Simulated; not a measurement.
# H2Br (doublet): wave-function methods side by side at distance H1–H2 along a hydrogen transfer = 0.790 Å, cc-pVDZ

How much of the correlation energy of H2Br (doublet) does each wave-function method recover here?

Computed with an electronic-structure code, Gaussian basis. Level: cc-pVDZ, core rule «outside noble gas», up to 14 orbitals frozen.

To be run: UHF; CCSD(T) on ROHF; CCSD(T) on UHF; BCCD(T) on ROHF; CISD; CCSDT(Q) on ROHF; CCSDT(Q) on UHF; CCSDTQ on ROHF; CCSDTQ on UHF; CASSCF and MRCISD+Q, 3 electrons in 3 orbitals; CASSCF and NEVPT2, 3 electrons in 3 orbitals; CASSCF and MRCISD+Q, 9 electrons in 6 orbitals; CASSCF and NEVPT2, 9 electrons in 6 orbitals; Full CI.

12 further runs of the same task are left out: 12 set aside as unsound or not needed.

## (1) The geometry

The geometry derives from fragments relaxed apart (PBE0/def2-TZVP) and kept rigid, so it is no stationary point. A hydrogen atom is moved between rigid fragments. No spin-orbit coupling is included. The filled d shell of Br may be among the frozen orbitals whatever the setting's name suggests; the logs give the count.

3 atoms, charge 0, spin multiplicity 2.

Atoms are counted from 1 here; the program's logs count them from 0.

Bond lengths: H1–H2 0.790 Å, H2–Br3 1.801 Å. Angles: H1–H2–Br3 180.0°.

In the tables R marks a restricted open-shell determinant and U an unrestricted one; 'pair' is the active space of 3 electrons in 3 orbitals; 'valence' is the active space of 9 electrons in 6 orbitals; energies count from the table's Hartree-Fock row.

## (2) UHF

Input file in.yaml:

```yaml
crystal:
  periodic: [false, false, false]
  atoms:
    - {symbol: H, position_ang: [0.000000, 0.000000, -1.127000]}
    - {symbol: H, position_ang: [0.000000, 0.000000, -0.337000]}
    - {symbol: Br, position_ang: [0.000000, 0.000000, 1.464000]}
basis:
  gaussian: {orbitals: cc-pVDZ}
magnetization: {spin_polarized: true, initial_magnetization: 1}
hamiltonian: {xc: hf}
output: {orbitals: {seedname: orbitals}}
```

Command:

```
> dft run in.yaml --threads 1 --pin off --events-out ev --progress --plain --max-ram 5120MiB --backend cpu
```

The program printed:

```text
Functional definition: HF
  name "HF"
  cite "Fock, Z. Phys. 61, 126 (1930) doi:10.1007/BF01340294"
  parent pbe
  exchange = exact_x
  correlation = 0
401 factors; integrals over basis functions are off by at most 1.6e-3 eV
mean field evaluation 1: about -70027.0599 eV, gradient 6.9e0 eV
mean field evaluation 2: about -70027.0762 eV, gradient 6.9e0 eV
mean field evaluation 4: about -70027.7083 eV, gradient 1.1e0 eV
mean field evaluation 8: about -70027.7327 eV, gradient 7.7e-4 eV
mean field evaluation 16: about -70025.6527 eV, gradient 1.3e1 eV
mean field evaluation 32: about -70025.6543 eV, gradient 1.3e1 eV
mean field evaluation 64: about -70027.7322 eV, gradient 1.3e-1 eV
mean field -70027.73268140 eV, -2573.4717095394 hartree, gradient 1.6e-5 eV, S^2 0.770757; 3 other end points of the search recorded, 0 dependent functions left out
reference -70027.73268140 eV, -2573.4717095394 hartree; 19, 18 occupied and 18, 19 virtual orbitals, 401 factors
Total energy: -70027.73268140 eV, -2573.4717095394 hartree
```

Run time: 0.88 s. Hardware: 1 thread of AMD EPYC 7R13, shared host.

From the report: ⟨S²⟩ of the determinant 0.771 (pure doublet: 0.75).

## (3) CCSD(T) on ROHF

Changes to in.yaml since step 2:

```diff
@@ -8,4 +8,3 @@
   gaussian: {orbitals: cc-pVDZ}
-magnetization: {spin_polarized: true, initial_magnetization: 1}
-hamiltonian: {xc: hf}
-output: {orbitals: {seedname: orbitals}}
+magnetization: {spin_polarized: false, initial_magnetization: 1}
+correlation: {method: ccsd_t, electrons: outside_noble_gas}
```

The command is unchanged.

The program printed (excerpt; [...] marks lines left out):

```text
Functional definition: HF
  name "HF"
  cite "Fock, Z. Phys. 61, 126 (1930) doi:10.1007/BF01340294"
  parent pbe
[...]
401 factors; integrals over basis functions are off by at most 1.6e-3 eV
[...]
mean field -70027.56711695 eV, -2573.4656251582 hartree, gradient 2.1e-6 eV, S^2 0.750000; 9 other end points of the search recorded, 0 dependent functions left out
[...]
determinant -70027.56711695 eV, -2573.4656251582 hartree, with singles and doubles -70031.79460653 eV, -2573.6209825346 hartree
determinant -70026.88008409 eV, -2573.4403771662 hartree, with singles and doubles -70031.00293658 eV, -2573.5918892005 hartree
14 core orbitals not correlated: weight in the atoms' cores, before any rotation towards them, 1.000 or more for the frozen orbitals, at most 0.000 for the correlated occupied ones
reference -70027.56711695 eV, -2573.4656251582 hartree; 5, 4 occupied and 18, 19 virtual orbitals, 401 factors
second order -3.55684305 eV of doubles, -0.08608453 eV of singles
cycle   1  -4.22750773 eV  change   -1.8e-5 eV  update   1.8e-4
[...]
cycle   6  -4.22752469 eV  change   -2.2e-6 eV  update   8.6e-7
perturbative correction -0.04728123 eV, -0.0017375531 hartree
Total energy: -70031.84192287 eV, -2573.6227213782 hartree
```

Run time: 2.9 s. Hardware: 1 thread of AMD EPYC 7R13, shared host.

From the report: correlation -4.2748 eV; T1 0.019; largest double amplitude 0.05.

## (4) CCSD(T) on UHF

Changes to in.yaml since step 3:

```diff
@@ -8,3 +8,3 @@
   gaussian: {orbitals: cc-pVDZ}
-magnetization: {spin_polarized: false, initial_magnetization: 1}
+magnetization: {spin_polarized: true, initial_magnetization: 1}
 correlation: {method: ccsd_t, electrons: outside_noble_gas}
```

The command is unchanged.

The program printed (excerpt; [...] marks lines left out):

```text
Functional definition: HF
  name "HF"
  cite "Fock, Z. Phys. 61, 126 (1930) doi:10.1007/BF01340294"
  parent pbe
[...]
401 factors; integrals over basis functions are off by at most 1.6e-3 eV
[...]
mean field -70027.73268140 eV, -2573.4717095394 hartree, gradient 4.3e-6 eV, S^2 0.770757; 9 other end points of the search recorded, 0 dependent functions left out
determinant -70027.73268140 eV, -2573.4717095394 hartree, with singles and doubles -70031.79841868 eV, -2573.6211226286 hartree
determinant -70026.97703813 eV, -2573.4439401613 hartree, with singles and doubles -70031.00716369 eV, -2573.5920445441 hartree
14 core orbitals not correlated: weight in the atoms' cores, before any rotation towards them, 1.000 or more for the frozen orbitals, at most 0.000 for the correlated occupied ones
reference -70027.73268140 eV, -2573.4717095394 hartree; 5, 4 occupied and 18, 19 virtual orbitals, 401 factors
second order -3.46979442 eV of doubles, -0.00000000 eV of singles
cycle   1  -4.06568136 eV  change    5.6e-5 eV  update   2.9e-4
[...]
cycle   6  -4.06570306 eV  change   -2.2e-6 eV  update   7.3e-7
perturbative correction -0.04503867 eV, -0.0016551407 hartree
Total energy: -70031.84342313 eV, -2573.6227765116 hartree
```

Run time: 1.7 s. Hardware: 1 thread of AMD EPYC 7R13, shared host.

From the report: ⟨S²⟩ of the determinant 0.771 (pure doublet: 0.75); correlation -4.1107 eV; T1 0.010; largest double amplitude 0.05.

## (5) BCCD(T) on ROHF

Changes to in.yaml since step 4:

```diff
@@ -8,3 +8,3 @@
   gaussian: {orbitals: cc-pVDZ}
-magnetization: {spin_polarized: true, initial_magnetization: 1}
-correlation: {method: ccsd_t, electrons: outside_noble_gas}
+magnetization: {spin_polarized: false, initial_magnetization: 1}
+correlation: {method: bccd_t, electrons: outside_noble_gas}
```

Same command.

The program printed (excerpt; [...] marks lines left out):

```text
Functional definition: HF
  name "HF"
  cite "Fock, Z. Phys. 61, 126 (1930) doi:10.1007/BF01340294"
  parent pbe
[...]
401 factors; integrals over basis functions are off by at most 1.6e-3 eV
[...]
mean field -70027.56711695 eV, -2573.4656251582 hartree, gradient 2.1e-6 eV, S^2 0.750000; 9 other end points of the search recorded, 0 dependent functions left out
[...]
determinant -70027.56711695 eV, -2573.4656251582 hartree, with singles and doubles -70031.79460653 eV, -2573.6209825346 hartree
determinant -70026.88008409 eV, -2573.4403771662 hartree, with singles and doubles -70031.00293658 eV, -2573.5918892005 hartree
14 core orbitals not correlated: weight in the atoms' cores, before any rotation towards them, 1.000 or more for the frozen orbitals, at most 0.000 for the correlated occupied ones
reference -70027.56711695 eV, -2573.4656251582 hartree; 5, 4 occupied and 18, 19 virtual orbitals, 401 factors
second order -3.55684305 eV of doubles, -0.08608453 eV of singles
cycle   1  -4.22983998 eV  change   -2.4e-3 eV  update   3.8e-3
[...]
cycle   8  -4.22736904 eV  change   -1.3e-6 eV  update   2.2e-6
perturbative correction -0.04729595 eV, -0.0017380940 hartree
Total energy: -70031.84178194 eV, -2573.6227161989 hartree
```

It took 2.3 s on 1 thread of AMD EPYC 7R13, shared host.

From the report: correlation -4.2747 eV; largest double amplitude 0.05.

## (6) CISD

Changes to in.yaml since step 5:

```diff
@@ -9,2 +9,2 @@
 magnetization: {spin_polarized: false, initial_magnetization: 1}
-correlation: {method: bccd_t, electrons: outside_noble_gas}
+correlation: {active_space: {ras: {orbitals: [4, 1, 18], electrons: 9, max_holes: 2, max_particles: 2}, fixed_orbitals: true}}
```

Same command.

The program printed:

```text
Functional definition: HF
  name "HF"
  cite "Fock, Z. Phys. 61, 126 (1930) doi:10.1007/BF01340294"
  parent pbe
  exchange = exact_x
  correlation = 0
401 factors; integrals over basis functions are off by at most 1.6e-3 eV
mean field evaluation 1: about -70026.9763 eV, gradient 7.3e0 eV
mean field evaluation 2: about -70026.9922 eV, gradient 7.3e0 eV
mean field evaluation 4: about -70027.5297 eV, gradient 1.2e0 eV
mean field evaluation 8: about -70027.5668 eV, gradient 1.4e-1 eV
mean field evaluation 16: about -70026.8034 eV, gradient 4.4e0 eV
mean field evaluation 32: about -70026.9382 eV, gradient 4.9e-1 eV
mean field evaluation 64: about -70026.8801 eV, gradient 4.4e-4 eV
mean field -70027.56711695 eV, -2573.4656251582 hartree, gradient 2.1e-6 eV, S^2 0.750000; 9 other end points of the search recorded, 0 dependent functions left out
reference -70027.56711695 eV, -2573.4656251582 hartree; 19, 18 occupied and 18, 19 virtual orbitals, 401 factors
state -70031.59710920 eV, -2573.6137246416 hartree
Total energy: -70031.59710920 eV, -2573.6137246416 hartree
```

It took 1.4 s on 1 thread of AMD EPYC 7R13, shared host.

From the report: 3,800 determinants.

## (7) CCSDT(Q) on ROHF

Changes to in.yaml since step 6:

```diff
@@ -9,2 +9,2 @@
 magnetization: {spin_polarized: false, initial_magnetization: 1}
-correlation: {active_space: {ras: {orbitals: [4, 1, 18], electrons: 9, max_holes: 2, max_particles: 2}, fixed_orbitals: true}}
+correlation: {method: ccsdt_q, electrons: outside_noble_gas}
```

The command is unchanged.

The program printed (excerpt; [...] marks lines left out):

```text
Functional definition: HF
  name "HF"
  cite "Fock, Z. Phys. 61, 126 (1930) doi:10.1007/BF01340294"
  parent pbe
[...]
647 factors; integrals over basis functions are off by at most 2.3e-7 eV
[...]
mean field -70027.56713509 eV, -2573.4656258248 hartree, gradient 2.7e-6 eV, S^2 0.750000; 7 other end points of the search recorded, 0 dependent functions left out
[...]
determinant -70027.56713509 eV, -2573.4656258248 hartree, with singles and doubles -70031.79461547 eV, -2573.6209828634 hartree
determinant -70026.88009894 eV, -2573.4403777119 hartree, with singles and doubles -70031.00294148 eV, -2573.5918893806 hartree
14 core orbitals not correlated: weight in the atoms' cores, before any rotation towards them, 1.000 or more for the frozen orbitals, at most 0.000 for the correlated occupied ones
reference -70027.56713509 eV, -2573.4656258248 hartree; 5, 4 occupied and 18, 19 virtual orbitals, 647 factors
second order -3.55684495 eV of doubles, -0.08608454 eV of singles
cycle   1  -4.08444495 eV  change   -4.4e-1 eV  update   4.7e-2
[...]
cycle  12  -4.28239884 eV  change   -2.4e-8 eV  update   4.1e-7
perturbative correction -0.00483657 eV, -0.0001777405 hartree
Total energy: -70031.85437050 eV, -2573.6231788200 hartree
```

Run time: 6.5 s. Hardware: 1 thread of AMD EPYC 7R13, shared host.

From the report: correlation -4.2872 eV; T1 0.019; largest double amplitude 0.06.

## (8) CCSDT(Q) on UHF

Changes to in.yaml since step 7:

```diff
@@ -8,3 +8,3 @@
   gaussian: {orbitals: cc-pVDZ}
-magnetization: {spin_polarized: false, initial_magnetization: 1}
+magnetization: {spin_polarized: true, initial_magnetization: 1}
 correlation: {method: ccsdt_q, electrons: outside_noble_gas}
```

Launched as before.

The program printed (excerpt; [...] marks lines left out):

```text
Functional definition: HF
  name "HF"
  cite "Fock, Z. Phys. 61, 126 (1930) doi:10.1007/BF01340294"
  parent pbe
[...]
647 factors; integrals over basis functions are off by at most 2.3e-7 eV
[...]
mean field -70027.73269963 eV, -2573.4717102095 hartree, gradient 1.2e-6 eV, S^2 0.770757; 7 other end points of the search recorded, 0 dependent functions left out
determinant -70027.73269963 eV, -2573.4717102095 hartree, with singles and doubles -70031.79842729 eV, -2573.6211229452 hartree
determinant -70026.97705331 eV, -2573.4439407193 hartree, with singles and doubles -70031.00716846 eV, -2573.5920447192 hartree
14 core orbitals not correlated: weight in the atoms' cores, before any rotation towards them, 1.000 or more for the frozen orbitals, at most 0.000 for the correlated occupied ones
reference -70027.73269963 eV, -2573.4717102095 hartree; 5, 4 occupied and 18, 19 virtual orbitals, 647 factors
second order -3.46979606 eV of doubles, -0.00000000 eV of singles
cycle   1  -3.91408266 eV  change   -4.4e-1 eV  update   4.7e-2
[...]
cycle  13  -4.11846560 eV  change    3.2e-7 eV  update   3.1e-7
perturbative correction -0.00475317 eV, -0.0001746759 hartree
Total energy: -70031.85591841 eV, -2573.6232357048 hartree
```

It took 5.5 s on 1 thread of AMD EPYC 7R13, shared host.

From the report: ⟨S²⟩ of the determinant 0.771 (pure doublet: 0.75); correlation -4.1232 eV; T1 0.010; largest double amplitude 0.06.

## (9) CCSDTQ on ROHF

Changes to in.yaml since step 8:

```diff
@@ -8,3 +8,3 @@
   gaussian: {orbitals: cc-pVDZ}
-magnetization: {spin_polarized: true, initial_magnetization: 1}
-correlation: {method: ccsdt_q, electrons: outside_noble_gas}
+magnetization: {spin_polarized: false, initial_magnetization: 1}
+correlation: {method: ccsdtq, electrons: outside_noble_gas}
```

Command:

```
> dft run in.yaml --threads 2 --pin off --events-out ev --progress --plain --max-ram 15360MiB --backend cuda --devices 0, --max-vram 18GiB
```

The program printed (excerpt; [...] marks lines left out):

```text
Functional definition: HF
  name "HF"
  cite "Fock, Z. Phys. 61, 126 (1930) doi:10.1007/BF01340294"
  parent pbe
[...]
647 factors; integrals over basis functions are off by at most 2.3e-7 eV
[...]
mean field -70027.56713509 eV, -2573.4656258248 hartree, gradient 2.7e-6 eV, S^2 0.750000; 7 other end points of the search recorded, 0 dependent functions left out
[...]
determinant -70027.56713509 eV, -2573.4656258248 hartree, with singles and doubles -70031.79461398 eV, -2573.6209828086 hartree
determinant -70026.88009894 eV, -2573.4403777119 hartree, with singles and doubles -70031.00294064 eV, -2573.5918893500 hartree
14 core orbitals not correlated: weight in the atoms' cores, before any rotation towards them, 1.000 or more for the frozen orbitals, at most 0.000 for the correlated occupied ones
reference -70027.56713509 eV, -2573.4656258248 hartree; 5, 4 occupied and 18, 19 virtual orbitals, 647 factors
second order -3.55684495 eV of doubles, -0.08608454 eV of singles
cycle   1  -4.08444594 eV  change   -4.4e-1 eV  update   4.7e-2
[...]
cycle  12  -4.28759517 eV  change   -6.6e-7 eV  update   1.1e-6
Total energy: -70031.85473026 eV, -2573.6231920410 hartree
```

It took 10 s on 1 × H100 (card shared with other runs) with 2 threads of AMD EPYC 7R13, shared host; peak host memory 0.84 GiB.

From the report: correlation -4.2876 eV; T1 0.019; largest double amplitude 0.06.

## (10) CCSDTQ on UHF

Changes to in.yaml since step 9:

```diff
@@ -8,3 +8,3 @@
   gaussian: {orbitals: cc-pVDZ}
-magnetization: {spin_polarized: false, initial_magnetization: 1}
+magnetization: {spin_polarized: true, initial_magnetization: 1}
 correlation: {method: ccsdtq, electrons: outside_noble_gas}
```

Same command.

The program printed (excerpt; [...] marks lines left out):

```text
Functional definition: HF
  name "HF"
  cite "Fock, Z. Phys. 61, 126 (1930) doi:10.1007/BF01340294"
  parent pbe
[...]
647 factors; integrals over basis functions are off by at most 2.3e-7 eV
[...]
mean field -70027.73269963 eV, -2573.4717102095 hartree, gradient 1.2e-6 eV, S^2 0.770757; 7 other end points of the search recorded, 0 dependent functions left out
determinant -70027.73269963 eV, -2573.4717102095 hartree, with singles and doubles -70031.79842609 eV, -2573.6211229008 hartree
determinant -70026.97705331 eV, -2573.4439407193 hartree, with singles and doubles -70031.00716768 eV, -2573.5920446907 hartree
14 core orbitals not correlated: weight in the atoms' cores, before any rotation towards them, 1.000 or more for the frozen orbitals, at most 0.000 for the correlated occupied ones
reference -70027.73269963 eV, -2573.4717102095 hartree; 5, 4 occupied and 18, 19 virtual orbitals, 647 factors
second order -3.46979606 eV of doubles, -0.00000000 eV of singles
cycle   1  -3.91408364 eV  change   -4.4e-1 eV  update   4.7e-2
[...]
cycle  13  -4.12362036 eV  change   -2.7e-7 eV  update   6.9e-7
Total energy: -70031.85631999 eV, -2573.6232504626 hartree
```

Wall time 10 s (1 × H100 (card shared with other runs) with 2 threads of AMD EPYC 7R13, shared host); peak host memory 0.85 GiB.

From the report: ⟨S²⟩ of the determinant 0.771 (pure doublet: 0.75); correlation -4.1236 eV; T1 0.010; largest double amplitude 0.06.

## (11) CASSCF and MRCISD+Q, 3 electrons in 3 orbitals

Changes to in.yaml since step 10:

```diff
@@ -8,3 +8,3 @@
   gaussian: {orbitals: cc-pVDZ}
-magnetization: {spin_polarized: true, initial_magnetization: 1}
-correlation: {method: ccsdtq, electrons: outside_noble_gas}
+magnetization: {spin_polarized: false, initial_magnetization: 1}
+correlation: {method: fic_mrcisd_q, electrons: outside_noble_gas, active_space: {window: {electrons: 3, orbitals: 3}}}
```

Command:

```
> dft run in.yaml --threads 1 --pin off --events-out ev --progress --plain --max-ram 5120MiB --backend cpu
```

The program printed (excerpt; [...] marks lines left out):

```text
Functional definition: HF
  name "HF"
  cite "Fock, Z. Phys. 61, 126 (1930) doi:10.1007/BF01340294"
  parent pbe
[...]
401 factors; integrals over basis functions are off by at most 1.6e-3 eV
[...]
mean field -70027.56711695 eV, -2573.4656251582 hartree, gradient 2.1e-6 eV, S^2 0.750000; 9 other end points of the search recorded, 0 dependent functions left out
reference -70027.56711695 eV, -2573.4656251582 hartree; 19, 18 occupied and 18, 19 virtual orbitals, 401 factors
state -70028.14501736 eV, -2573.4868626066 hartree
contracted CI cycle   1: correlation 0.00000000 eV, 0.0000000000 hartree, residual 1.51e1 eV
contracted CI cycle   2: correlation -3.44156593 eV, -0.1264752152 hartree, residual 2.06e0 eV
contracted CI cycle   3: correlation -3.50894345 eV, -0.1289512934 hartree, residual 4.59e-1 eV
contracted CI cycle   4: correlation -3.51213018 eV, -0.1290684035 hartree, residual 1.06e-1 eV
[...]
contracted CI cycle   5: correlation -3.87445935 eV, -0.1423837551 hartree, residual 5.91e-2 eV
contracted CI cycle   6: correlation -3.87454464 eV, -0.1423868891 hartree, residual 1.76e-2 eV
contracted CI cycle   7: correlation -3.87455061 eV, -0.1423871088 hartree, residual 3.96e-3 eV
contracted CI cycle   8: correlation -3.87455087 eV, -0.1423871183 hartree, residual 8.85e-4 eV
contracted CI cycle   9: correlation -3.87455089 eV, -0.1423871188 hartree, residual 2.10e-4 eV
state -70027.73147922 eV, -2573.4716653602 hartree; corrected -70031.87264954 eV, -2573.6238505624 hartree
state -70027.73147922 eV, -2573.4716653602 hartree; corrected -70031.87264954 eV, -2573.6238505624 hartree
the orbitals are reached from a further start. From the first start the search ends at -70028.14501543 eV, -2573.4868625355 hartree
WARN: the results are in doubt because another end's mean lies 0.414 eV lower, and its corrected mean 0.012 eV higher
Total energy: -70031.87264954 eV, -2573.6238505624 hartree
In doubt: another end's mean lies 0.414 eV lower, and its corrected mean 0.012 eV higher
```

It took 2.1 s on 1 thread of AMD EPYC 7R13, shared host.

From the report: 4 determinants; active occupations 1.99, 1.00, 0.01. The program marks this result as in doubt; its last lines say why.

## (12) CASSCF and NEVPT2, 3 electrons in 3 orbitals

Changes to in.yaml since step 11:

```diff
@@ -9,2 +9,2 @@
 magnetization: {spin_polarized: false, initial_magnetization: 1}
-correlation: {method: fic_mrcisd_q, electrons: outside_noble_gas, active_space: {window: {electrons: 3, orbitals: 3}}}
+correlation: {method: sc_nevpt2, electrons: outside_noble_gas, active_space: {window: {electrons: 3, orbitals: 3}}}
```

The command is unchanged.

The program printed (excerpt; [...] marks lines left out):

```text
Functional definition: HF
  name "HF"
  cite "Fock, Z. Phys. 61, 126 (1930) doi:10.1007/BF01340294"
  parent pbe
[...]
401 factors; integrals over basis functions are off by at most 1.6e-3 eV
[...]
mean field -70027.56711695 eV, -2573.4656251582 hartree, gradient 2.1e-6 eV, S^2 0.750000; 9 other end points of the search recorded, 0 dependent functions left out
reference -70027.56711695 eV, -2573.4656251582 hartree; 19, 18 occupied and 18, 19 virtual orbitals, 401 factors
state -70028.14501736 eV, -2573.4868626066 hartree
state -70028.14501736 eV, -2573.4868626066 hartree; corrected -70031.28330524 eV, -2573.6021925588 hartree
state -70027.73147922 eV, -2573.4716653602 hartree
state -70027.73147922 eV, -2573.4716653602 hartree; corrected -70031.23230367 eV, -2573.6003182858 hartree
state -70028.14501736 eV, -2573.4868626066 hartree; corrected -70031.28330524 eV, -2573.6021925588 hartree
Total energy: -70031.28330524 eV, -2573.6021925588 hartree
```

Wall time 1.6 s (1 thread of AMD EPYC 7R13, shared host).

From the report: 9 determinants; active occupations 1.97, 1.00, 0.03.

(Continued in part 2 of 2.)
